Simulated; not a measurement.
# WAu: one candidate of a structure search, part 2 of 2

The task: take a trial cell of WAu to zero force and stress.

DFT PBE, scalar-relativistic, plane waves, PAW.

## Step 4: Final relaxation

The end of the coarse run is made exact in the group found at a tolerance of 0.06 Å and reduced to its primitive cell.

The input, input.yaml:

```yaml
crystal:
  lattice:
    - [3.9569006818, 0.0, 0.0]
    - [-1.9784503409, 3.4267765107, 0.0]
    - [0.0, 0.0, 5.7758857427]
  atoms:
    - { symbol: W, position: [0.6666666667, 0.3333333333, 0.25] }
    - { symbol: W, position: [0.3333333333, 0.6666666667, 0.75] }
    - { symbol: Au, position: [0.0, 0.0, 0.0] }
    - { symbol: Au, position: [0.0, 0.0, 0.5] }
basis:
  ecutwfc: 420
kpoints:
  mp_grid: { grid: [12, 12, 8] }
hamiltonian:
  xc: pbe
scf:
  occupations: { method: gaussian, width: 0.1 }
output:
  forces: true
  stress: true
  eigenvalues: true
  write_density: true
  write_potential: true
  elf: true
  volumetric_format: npy
relax:
  adjacent_minimum: "off"
  f_tol: 0.01
  max_steps: 80
  cell: { stress_tol: 0.05 }
```

On the command line:

```sh
$ dft run input.yaml --threads 1 --pin off --max-ram 2560MiB --backend cpu --events-out ev --progress --plain --runs-dir out
```

The program printed:

```text
Warning: RAYON_NUM_THREADS=1 ignored (pool sized by the plan → 1); use --threads N
Engine: dft, x86_64-unknown-linux-gnu
Pseudopotentials: kind: paw
Pseudopotential: W, paw, valence charge 14, recommended cutoff 420 eV (normal), W.paw
Pseudopotential: Au, paw, valence charge 19, recommended cutoff 420 eV (normal), Au.paw
Functional definition: PBE
  parameter kappa = 0.804
  parameter beta = 0.06672455060314922
  exchange = pbe_x(kappa = kappa, mu = beta*pi^2/3)
  correlation = pbe_c(beta = beta)
Crystal: 4 atoms, lattice volume = 78.318 Å³
Basis set: ecut = 420 eV, 1555 PW (Γ), exchange–correlation on 54×54×80 points (8 copies of the dense FFT grid, shifted against one another)
Bands: 40, of which v1, the nominal top of the filled ones, is band 33 counted from 1 (32 counted from 0)
Symmetry: 24 space group operations
Space group: P63/mmc (ITA 194), of the structure as read, at distance tolerance 4.3e-5 Å
k-points: 95 of 1152
Non-local potential: W, projectors of the file, l = 0: 3, l = 1: 2, l = 2: 2, l = 3: 1
Non-local potential: Au, projectors of the file, l = 0: 3, l = 1: 2, l = 2: 2, l = 3: 1
PAW form: soft (Blöchl's): semilocal exchange-correlation on the pseudo side does not see the compensation charge
PAW one-centre angular grid: W, 590 points (default); XC on 64 Gauss nodes
PAW one-centre angular grid: Au, 590 points (default); XC on 64 Gauss nodes
Initial density: superposition of atomic densities (neutral atoms: chi_scale 0, normalization atom), corrected by the library's trained network
Initial wavefunctions: pseudopotential atomic-orbital guess
Functional: x = pbe(κ = 0.804, μ = 0.2195149727645171), c = pbe(β = 0.06672455060314922)
SCF iter   1: F=—  HF=-47062.304526 eV  |F-HF|=—  |Δ(HF+E_count)|=         —  Δρ=8.07e-3  dr2=2.84e-2  ethr=1.77e-3  ⟨swp⟩=5.1  Hψ=12776  notcnv=0
preconditioner: auto → Kerker (q_TF=auto, 2.652 Å⁻¹)  [metal: Δε(μ)=0.004 eV  Ē_g=5.983 eV  σ=0.100 eV  W_gap=0.03  n_scr=22 (ndim 8)  ℏωp=24.5 eV  f_vac=0.000  D(μ)=5.91/eV (n_scr^D=60)]
SCF iter   2: F=—  HF=-47062.305001 eV  |F-HF|=—  |Δ(HF+E_count)|=   4.75e-4  Δρ=4.76e-3  dr2=9.67e-3  ethr=4.30e-5  ⟨swp⟩=1.9  Hψ=5171  notcnv=0
SCF iter   3: F=—  HF=-47062.304782 eV  |F-HF|=—  |Δ(HF+E_count)|=   2.19e-4  Δρ=4.94e-4  dr2=1.73e-4  ethr=1.47e-5  ⟨swp⟩=2.0  Hψ=4420  notcnv=0
SCF iter   4: F=—  HF=-47062.304822 eV  |F-HF|=—  |Δ(HF+E_count)|=   4.06e-5  Δρ=1.62e-4  dr2=2.14e-5  ethr=2.62e-7  ⟨swp⟩=2.0  Hψ=5193  notcnv=0
SCF iter   5: F=—  HF=-47062.304804 eV  |F-HF|=—  |Δ(HF+E_count)|=   1.84e-5  Δρ=3.74e-5  dr2=1.47e-6  ethr=3.24e-8  ⟨swp⟩=2.1  Hψ=4947  notcnv=0
SCF iter   6: F=—  HF=-47062.304804 eV  |F-HF|=—  |Δ(HF+E_count)|=   5.37e-8  Δρ=1.05e-5  dr2=1.27e-7  ethr=2.23e-9  ⟨swp⟩=2.0  Hψ=5301  notcnv=0
SCF iter   7: F=-47062.304804 eV  HF=-47062.304804 eV  |F-HF|=1.19e-9  |Δ(HF+E_count)|=   7.31e-9  Δρ=3.23e-6  dr2=7.68e-9  ethr=1.52e-10  ⟨swp⟩=11.7  Hψ=23582  notcnv=0
SCF 1 converged in 7 iterations: F = -47062.304804 eV  dr2 = 7.68e-9
relax step   1: F+E_penalty+E_count = -47062.30480400 eV  Δ(F+E_penalty+E_count) = +0.000e0 eV  max|allowed force component| = 2.220e-16 eV/Å  Δτ_max = 0.0000 Å  P = +0.017 GPa  Ω = 78.318 Å³  (7 SCF iters, dr2 threshold 1.00e-7 eV, accepted)
Crystal: 4 atoms, lattice volume = 78.342 Å³
Initial density: handed on by an earlier stage of this run
Initial wavefunctions: those handed on with the density
iter 1 solved again at ethr=3.94e-7 eV; its pass at ethr=3.10e-3 eV (dr2=2.60e-4 eV) is discarded
SCF iter   1: F=—  HF=-47062.305286 eV  |F-HF|=—  |Δ(HF+E_count)|=         —  Δρ=4.73e-4  dr2=7.63e-5  ethr=3.94e-7  ⟨swp⟩=3.0  Hψ=16848  notcnv=0
preconditioner: auto → Kerker (q_TF=auto, 2.651 Å⁻¹)  [metal: Δε(μ)=0.002 eV  Ē_g=5.950 eV  σ=0.100 eV  W_gap=0.01  n_scr=22 (ndim 8)  ℏωp=24.5 eV  f_vac=0.000  D(μ)=5.88/eV (n_scr^D=60)]
SCF iter   2: F=—  HF=-47062.305254 eV  |F-HF|=—  |Δ(HF+E_count)|=   3.25e-5  Δρ=2.64e-4  dr2=2.43e-5  ethr=1.16e-7  ⟨swp⟩=1.0  Hψ=3800  notcnv=0
SCF iter   3: F=—  HF=-47062.305254 eV  |F-HF|=—  |Δ(HF+E_count)|=   3.46e-7  Δρ=2.94e-5  dr2=4.55e-7  ethr=3.68e-8  ⟨swp⟩=2.0  Hψ=5379  notcnv=0
iter 4 did not close the SCF: its close was put off for the readings that it lacked (scf_convergence_deferred on its scf_iter line)
SCF iter   4: F=-47062.305254 eV  HF=-47062.305254 eV  |F-HF|=9.97e-10  |Δ(HF+E_count)|=   6.65e-8  Δρ=5.71e-6  dr2=2.07e-8  ethr=6.90e-10  ⟨swp⟩=2.0  Hψ=5400  notcnv=0
iter 5 did not close the SCF: its close was put off for the readings that it lacked (scf_convergence_deferred on its scf_iter line)
SCF iter   5: F=-47062.305254 eV  HF=-47062.305254 eV  |F-HF|=1.53e-10  |Δ(HF+E_count)|=   3.57e-9  Δρ=1.22e-6  dr2=1.59e-9  ethr=3.14e-11  ⟨swp⟩=2.1  Hψ=5437  notcnv=0
SCF iter   6: F=-47062.305254 eV  HF=-47062.305254 eV  |F-HF|=1.46e-11  |Δ(HF+E_count)|=  1.02e-10  Δρ=3.29e-7  dr2=1.11e-10  ethr=2.41e-12  ⟨swp⟩=5.1  Hψ=19608  notcnv=0
SCF 2 converged in 6 iterations: F = -47062.305254 eV  dr2 = 1.11e-10
relax step   2: F+E_penalty+E_count = -47062.30525402 eV  Δ(F+E_penalty+E_count) = -4.500e-4 eV  max|allowed force component| = 1.850e-16 eV/Å  Δτ_max = 0.0000 Å  P = -0.061 GPa  Ω = 78.342 Å³  energy of the carried Pulay correction = -3.479e-6 eV  (6 SCF iters, dr2 threshold 1.91e-7 eV, accepted)
Crystal: 4 atoms, lattice volume = 78.199 Å³
iter 1 solved again at ethr=2.94e-7 eV; its pass at ethr=3.10e-3 eV (dr2=1.94e-4 eV) is discarded
SCF iter   1: F=—  HF=-47062.305318 eV  |F-HF|=—  |Δ(HF+E_count)|=         —  Δρ=4.09e-4  dr2=1.86e-4  ethr=2.94e-7  ⟨swp⟩=2.9  Hψ=15822  notcnv=0
preconditioner: auto → Kerker (q_TF=auto, 2.652 Å⁻¹)  [metal: Δε(μ)=0.006 eV  Ē_g=5.957 eV  σ=0.100 eV  W_gap=0.03  n_scr=22 (ndim 8)  ℏωp=24.5 eV  f_vac=0.000  D(μ)=5.83/eV (n_scr^D=54)]
SCF iter   2: F=—  HF=-47062.305291 eV  |F-HF|=—  |Δ(HF+E_count)|=   2.71e-5  Δρ=2.03e-4  dr2=4.29e-5  ethr=2.82e-7  ⟨swp⟩=1.0  Hψ=3800  notcnv=0
SCF iter   3: F=—  HF=-47062.305256 eV  |F-HF|=—  |Δ(HF+E_count)|=   3.54e-5  Δρ=3.94e-5  dr2=1.80e-6  ethr=6.50e-8  ⟨swp⟩=2.1  Hψ=4460  notcnv=0
SCF iter   4: F=—  HF=-47062.305255 eV  |F-HF|=—  |Δ(HF+E_count)|=   6.24e-7  Δρ=9.10e-6  dr2=5.18e-8  ethr=2.72e-9  ⟨swp⟩=2.0  Hψ=5254  notcnv=0
iter 5 did not close the SCF: its close was put off for the readings that it lacked (scf_convergence_deferred on its scf_iter line)
SCF iter   5: F=-47062.305255 eV  HF=-47062.305255 eV  |F-HF|=2.73e-9  |Δ(HF+E_count)|=   4.87e-9  Δρ=2.08e-6  dr2=5.45e-9  ethr=7.85e-11  ⟨swp⟩=2.1  Hψ=5716  notcnv=0
SCF iter   6: F=-47062.305255 eV  HF=-47062.305255 eV  |F-HF|=2.69e-10  |Δ(HF+E_count)|=  8.29e-10  Δρ=6.96e-7  dr2=5.48e-10  ethr=8.25e-12  ⟨swp⟩=5.7  Hψ=20963  notcnv=0
SCF 3 converged in 6 iterations: F = -47062.305255 eV  dr2 = 5.48e-10
relax step   3: F+E_penalty+E_count = -47062.30525505 eV  Δ(F+E_penalty+E_count) = -1.037e-6 eV  max|allowed force component| = 1.480e-16 eV/Å  Δτ_max = 0.0000 Å  P = +0.264 GPa  Ω = 78.199 Å³  energy of the carried Pulay correction = +5.046e-5 eV  (6 SCF iters, dr2 threshold 2.24e-8 eV, rejected (line search))
Crystal: 4 atoms, lattice volume = 78.317 Å³
iter 1 solved again at ethr=1.57e-7 eV; its pass at ethr=3.10e-3 eV (dr2=1.04e-4 eV) is discarded
SCF iter   1: F=—  HF=-47062.305353 eV  |F-HF|=—  |Δ(HF+E_count)|=         —  Δρ=3.00e-4  dr2=1.14e-4  ethr=1.57e-7  ⟨swp⟩=2.1  Hψ=15302  notcnv=0
preconditioner: auto → Kerker (q_TF=auto, 2.652 Å⁻¹)  [metal: Δε(μ)=0.005 eV  Ē_g=5.955 eV  σ=0.100 eV  W_gap=0.03  n_scr=22 (ndim 8)  ℏωp=24.5 eV  f_vac=0.000  D(μ)=5.86/eV (n_scr^D=60)]
SCF iter   2: F=—  HF=-47062.305339 eV  |F-HF|=—  |Δ(HF+E_count)|=   1.36e-5  Δρ=1.45e-4  dr2=2.60e-5  ethr=1.57e-7  ⟨swp⟩=1.0  Hψ=3804  notcnv=0
SCF iter   3: F=—  HF=-47062.305301 eV  |F-HF|=—  |Δ(HF+E_count)|=   3.80e-5  Δρ=3.01e-5  dr2=1.23e-6  ethr=3.94e-8  ⟨swp⟩=2.0  Hψ=4362  notcnv=0
SCF iter   4: F=—  HF=-47062.305299 eV  |F-HF|=—  |Δ(HF+E_count)|=   2.26e-6  Δρ=7.53e-6  dr2=3.87e-8  ethr=1.86e-9  ⟨swp⟩=2.0  Hψ=5238  notcnv=0
SCF iter   5: F=—  HF=-47062.305299 eV  |F-HF|=—  |Δ(HF+E_count)|=   6.61e-9  Δρ=1.76e-6  dr2=3.91e-9  ethr=5.87e-11  ⟨swp⟩=2.0  Hψ=5750  notcnv=0
SCF iter   6: F=—  HF=-47062.305299 eV  |F-HF|=—  |Δ(HF+E_count)|=  6.55e-10  Δρ=6.45e-7  dr2=4.54e-10  ethr=5.93e-12  ⟨swp⟩=2.2  Hψ=5337  notcnv=0
SCF iter   7: F=-47062.305299 eV  HF=-47062.305299 eV  |F-HF|=0.00e0  |Δ(HF+E_count)|=  5.09e-11  Δρ=1.94e-7  dr2=3.62e-11  ethr=1.00e-12  ⟨swp⟩=5.1  Hψ=18738  notcnv=0
SCF 4 converged in 7 iterations: F = -47062.305299 eV  dr2 = 3.62e-11
relax step   4: F+E_penalty+E_count = -47062.30529920 eV  Δ(F+E_penalty+E_count) = -4.518e-5 eV  max|allowed force component| = 2.220e-16 eV/Å  Δτ_max = 0.0000 Å  P = -0.006 GPa  Ω = 78.317 Å³  energy of the carried Pulay correction = +6.797e-6 eV  (7 SCF iters, accepted)
Initial wavefunctions: pseudopotential atomic-orbital guess (no wavefunctions were taken with the density)
iter 1 solved again at ethr=8.15e-8 eV; its pass at ethr=3.10e-3 eV (dr2=5.38e-5 eV) is discarded
SCF iter   1: F=—  HF=-47062.305308 eV  |F-HF|=—  |Δ(HF+E_count)|=         —  Δρ=3.85e-5  dr2=3.75e-8  ethr=8.15e-8  ⟨swp⟩=3.7  Hψ=22011  notcnv=0
preconditioner: auto → Kerker (q_TF=auto, 2.652 Å⁻¹)  [metal: Δε(μ)=0.003 eV  Ē_g=5.952 eV  σ=0.100 eV  W_gap=0.02  n_scr=22 (ndim 8)  ℏωp=24.5 eV  f_vac=0.000  D(μ)=5.86/eV (n_scr^D=60)]
SCF iter   2: F=—  HF=-47062.305285 eV  |F-HF|=—  |Δ(HF+E_count)|=   2.29e-5  Δρ=1.95e-5  dr2=9.41e-9  ethr=5.68e-11  ⟨swp⟩=3.0  Hψ=8014  notcnv=0
SCF iter   3: F=—  HF=-47062.305286 eV  |F-HF|=—  |Δ(HF+E_count)|=   1.26e-6  Δρ=9.54e-7  dr2=1.47e-10  ethr=1.43e-11  ⟨swp⟩=2.5  Hψ=6232  notcnv=0
iter 4 did not close the SCF: its close was put off for the readings that it lacked (scf_convergence_deferred on its scf_iter line)
SCF iter   4: F=-47062.305286 eV  HF=-47062.305286 eV  |F-HF|=3.64e-11  |Δ(HF+E_count)|=   1.91e-9  Δρ=2.15e-7  dr2=1.53e-11  ethr=1.00e-12  ⟨swp⟩=1.0  Hψ=3800  notcnv=0
iter 5 did not close the SCF: its close was put off for the readings that it lacked (scf_convergence_deferred on its scf_iter line)
SCF iter   5: F=-47062.305286 eV  HF=-47062.305286 eV  |F-HF|=1.46e-11  |Δ(HF+E_count)|=  7.28e-12  Δρ=3.50e-8  dr2=5.53e-13  ethr=1.00e-12  ⟨swp⟩=1.0  Hψ=3800  notcnv=0
iter 6 did not close the SCF: its close was put off for the readings that it lacked (scf_convergence_deferred on its scf_iter line)
SCF iter   6: F=-47062.305286 eV  HF=-47062.305286 eV  |F-HF|=7.28e-12  |Δ(HF+E_count)|=    0.00e0  Δρ=8.27e-9  dr2=5.64e-14  ethr=1.00e-12  ⟨swp⟩=1.0  Hψ=3800  notcnv=0
iter 7 did not close the SCF: its close was put off for the readings that it lacked (scf_convergence_deferred on its scf_iter line)
SCF iter   7: F=-47062.305286 eV  HF=-47062.305286 eV  |F-HF|=7.28e-12  |Δ(HF+E_count)|=    0.00e0  Δρ=1.87e-9  dr2=4.01e-15  ethr=1.00e-12  ⟨swp⟩=1.0  Hψ=3800  notcnv=0
SCF iter   8: F=-47062.305286 eV  HF=-47062.305286 eV  |F-HF|=1.46e-11  |Δ(HF+E_count)|=    0.00e0  Δρ=8.01e-10  dr2=7.08e-16  ethr=1.00e-12  ⟨swp⟩=2.5  Hψ=9819  notcnv=0
SCF 5 converged in 8 iterations: F = -47062.305286 eV  dr2 = 7.08e-16
relax step   5: F+E_penalty+E_count = -47062.30528638 eV  Δ(F+E_penalty+E_count) = +1.282e-5 eV  max|allowed force component| = 2.591e-16 eV/Å  Δτ_max = 0.0000 Å  P = -0.006 GPa  Ω = 78.317 Å³  stress off target by 2.43e-2 GPa  SCF on the basis re-selected at this cell (its energy is not comparable with the rows above)  (8 SCF iters)
basis re-selected at this cell: Δ(F+E_penalty+E_count) = +1.282e-5 eV, ΔP = +0.000 GPa vs the last step (what re-selecting the basis moved, of the pressure what is left beyond the Pulay correction that the steps carried, after the strain that the cell walked since its last selection, with what the two solves' SCF thresholds leave and, on support functions, any second-order correction that the steps lacked; it is no measure of the basis error at this ecutwfc). This SCF's stress stands 2.43e-2 GPa from its target on what of the cell is left free (relax.cell.stress_tol is 5.00e-2 GPa) and its largest allowed force component is 2.59e-16 eV/Å (relax.f_tol is 1.00e-2 eV/Å): within both
SCF converged after 8 iterations
Free energy (F): -47062.305286 eV
Harris-Foulkes:  -47062.305286 eV  (|F-HF|=1.46e-11)
Internal energy: -47062.275972 eV  (E = F + TS)
E sigma→0 (E₀):  -47062.290629 eV
Entropy (-TS):   -0.029314 eV (-7.329 meV/atom)
Fermi energy:    17.890812 eV
--- Per-component energies (eV) ---
  E_band       = -852.277010
  E_kinetic    = 2098.310028
  E_local      = -5917.935027  (includes V_loc(G=0)·N_el)
  E_nonlocal   = 143.248115
  E_hartree    = 2406.962280
  E_xc         = -986.268797
  E_vxc        = -1023.451476  (∫ρ·V_xc dr)
  E_paw        = -36533.583488  (= ΣΔE_a)
  E_vpaw       = -966.375849  (= ΣTr[D̂ρ^β])
  E_aug_tail   = 0.002641  (compensation charges beyond the density's cutoff)
  E_ewald      = -8273.011724
  E_smearing   = -0.029314  (= −TS)
  E_closure    = 0.000000  (closes the sum)
  Σ components = -47062.305286   (vs F -47062.305286, Δ=0.00e0)
--- Forces (eV/Å), atoms counted from 1 ---
  atom   1  W     -0.00000000     0.00000000     0.00000000
  atom   2  W      0.00000000    -0.00000000     0.00000000
  atom   3  Au     0.00000000     0.00000000    -0.00000000
  atom   4  Au     0.00000000     0.00000000     0.00000000
  max |Σ_I F_I| component: 1.85e-17 eV/Å
--- Stress (GPa, compression-positive) ---
       -0.020905      -0.000000       0.000000
        0.000000      -0.020905       0.000000
        0.000000       0.000000       0.024293
  P = ⅓ Tr σ = -0.0058 GPa (-0.058 kbar)
--- Band table (eV; the first three rows and the last of 95) ---
  k-point 0: bands = ["-88.6803", "-88.6767", "-56.7916", "-56.7897", "-40.1284", "-40.0875", "-40.0875", "-40.0769", "-40.0769", "-40.0214", "-20.9920", "-20.9920", "-20.9861", "-20.9680", "-20.9680", "-20.9148", "8.6877", "11.0681", "11.3196", "11.3196", "11.6195", "11.6195", "12.4107", "12.5445", "12.5445", "13.5218", "13.6003", "13.6003", "16.1586", "16.1586", "17.0123", "17.9228", "17.9228", "18.6299", "19.2693", "19.2693", "19.3800", "19.7685", "19.7685", "26.3309"]
  k-point 1: bands = ["-88.6802", "-88.6768", "-56.7915", "-56.7897", "-40.1244", "-40.0871", "-40.0871", "-40.0773", "-40.0773", "-40.0255", "-20.9911", "-20.9911", "-20.9834", "-20.9689", "-20.9689", "-20.9175", "8.7905", "11.1354", "11.3725", "11.3725", "11.6459", "11.6459", "12.2194", "12.5073", "12.5073", "13.3356", "13.4435", "13.4435", "16.3169", "16.3169", "17.0509", "17.9033", "17.9033", "18.5561", "19.3012", "19.3012", "19.7588", "19.7588", "19.8032", "26.0513"]
  k-point 2: bands = ["-88.6798", "-88.6772", "-56.7913", "-56.7899", "-40.1128", "-40.0860", "-40.0860", "-40.0784", "-40.0784", "-40.0372", "-20.9885", "-20.9885", "-20.9757", "-20.9715", "-20.9715", "-20.9253", "9.0938", "11.3321", "11.5262", "11.5262", "11.6844", "11.7211", "11.7211", "12.4085", "12.4085", "12.9313", "13.0771", "13.0771", "16.6822", "16.6822", "17.1876", "17.8330", "17.8330", "18.3505", "19.3862", "19.3862", "19.7290", "19.7290", "20.8706", "25.5886"]
  k-point 94: bands = ["-88.6785", "-88.6785", "-56.7902", "-56.7902", "-40.0849", "-40.0849", "-40.0828", "-40.0828", "-40.0760", "-40.0760", "-20.9982", "-20.9982", "-20.9952", "-20.9952", "-20.9419", "-20.9419", "11.7372", "11.7372", "12.2689", "12.2689", "12.3231", "12.3231", "12.5301", "12.5301", "12.6945", "12.6945", "13.0789", "13.0789", "14.9805", "14.9805", "17.4493", "17.4493", "17.6719", "17.6719", "18.5020", "18.5020", "19.5834", "19.5834", "20.8225", "20.8225"]
--- Relaxed structure (4 steps of the walk, 3 accepted, 1 SCFs on fresh bases) ---
  F+E_penalty+E_count = -47062.30528638 eV   max|allowed force component| = 2.591e-16 eV/Å   (the final SCF, on the basis selected at the relaxed cell)
  cell:  # Å, volume = 78.3171 Å³
    - [3.9476999646582036, 0.0, 0.0]
    - [-1.9738499823291018, 3.418808455912935, 0.0]
    - [0.0, 0.0, 5.802801730515925]
  atoms:
    - { symbol: W, position: [0.6666666666666666, 0.33333333333333326, 0.25] }
    - { symbol: W, position: [0.33333333333333326, 0.6666666666666665, 0.75] }
    - { symbol: Au, position: [4.4507702872688353e-35, -1.770960400511708e-35, -1.2590954947955152e-36] }
    - { symbol: Au, position: [4.869961241273015e-35, -1.9465928369260916e-35, 0.5] }
```

Wall time 51 s (1 thread of AMD EPYC 7B13 (Zen 3), shared host); peak memory 0.57 GiB.

Step by step:

| step | E - E(step 1) (eV/cell) | largest force component (eV/Å) | pressure (GPa) | volume (Å³) |
| --- | --- | --- | --- | --- |
| 1 | 0.0000 | 0.0000 | 0.02 | 78.32 |
| 2 | -0.0004 | 0.0000 | -0.06 | 78.34 |
| 3 | -0.0005 | 0.0000 | 0.26 | 78.20 |
| 4 | -0.0005 | 0.0000 | -0.01 | 78.32 |
| 5 | -0.0005 | 0.0000 | -0.01 | 78.32 |

Step 1 is the start. Step 5 repeats the geometry before it on a plane-wave basis chosen anew for that cell, so its energy need not be comparable with the rows above. Step 3 was tried and not accepted.

|  | before | after | change |
| --- | --- | --- | --- |
| a (Å) | 3.957 | 3.948 | -0.2 % |
| b (Å) | 3.957 | 3.948 | -0.2 % |
| c (Å) | 5.776 | 5.803 | +0.5 % |
| volume (Å³/atom) | 19.58 | 19.58 | 0.0 % |
| shortest distance (Å) | 2.703 | 2.702 | 0.0 % |
| space group (0.01 Å) | P6_3/mmc | P6_3/mmc | same |

The run keeps the 24 symmetry operations of the start, so it could not have lowered the symmetry.

Density in a lattice plane of the grid's cell (edges 3.95 and 5.80 Å, at 1.000 of the third edge), which holds Au.

Ten even steps from '0' (0.16 e/Å³) to '9' (15.05 e/Å³):
```
7631000000000136
3310000000000013
1000000000000000
0000000000000000
0000000000000000
0000000000000000
1000000000000000
3310000000000013
7631000000000136
9852000000000258
7631000000000136
3310000000000013
1000000000000000
0000000000000000
0000000000000000
0000000000000000
1000000000000000
3310000000000013
7631000000000136
9852000000000258
```
Columns run along the first of these edges and rows up along the second, over one cell in 16 and 20 even steps from the bottom left corner. Atoms in the plane (fractional): Au at (0.00, 1.00), Au at (0.00, 0.50).

ELF in the same plane.

Ten even steps from ' ' (0.10) to '@' (0.79):
```
%%##**==------::::::------==**##
****++--------::..::--------++**
====--------::..  ..::--------==
::::::::--::          ::--::::::
......::::..          ..::::....
::::::::--::          ::--::::::
====--------::..  ..::--------==
****++--------::..::--------++**
%%##**==------::::::------==**##
@@%%##++--------::--------++##%%
%%##**==------::::::------==**##
****++--------::..::--------++**
====--------::..  ..::--------==
::::::::--::          ::--::::::
......::::..          ..::::....
::::::::--::          ::--::::::
====--------::..  ..::--------==
****++--------::..::--------++**
%%##**==------::::::------==**##
@@%%##++--------::--------++##%%
```
Columns run along the first of these edges and rows up along the second, over one cell in 16 and 20 even steps from the bottom left corner. Atoms in the plane (fractional): Au at (0.00, 1.00), Au at (0.00, 0.50).

Both are smooth fields of the valence electrons: close to the nuclei they are not physical.

## Step 5: Results

The summary covers parts 1 to 2. Changes of volume or cell count from the first structure of part 1.

| quantity | value |
| --- | --- |
| symmetry at the end (tolerance 0.05 Å) | space group P6_3/mmc (No. 194) |
| conventional cell | a = 3.948 Å, b = 3.948 Å, c = 5.803 Å, α = 90.00°, β = 90.00°, γ = 120.00° |
| volume | 19.58 Å³/atom |
| energy over the elements | +1.50 eV/atom |
| gap on the mesh | none (metal) |

**Reading.** The space group P6_3/mmc (No. 194) is kept, and the volume per atom grows by 6.0 % from the first guess. With a positive formation energy it can't be a ground state. No finished test with a distortion of lower symmetry is shown, so the end may be a saddle point. The runs treat Au, W without spin-orbit coupling.
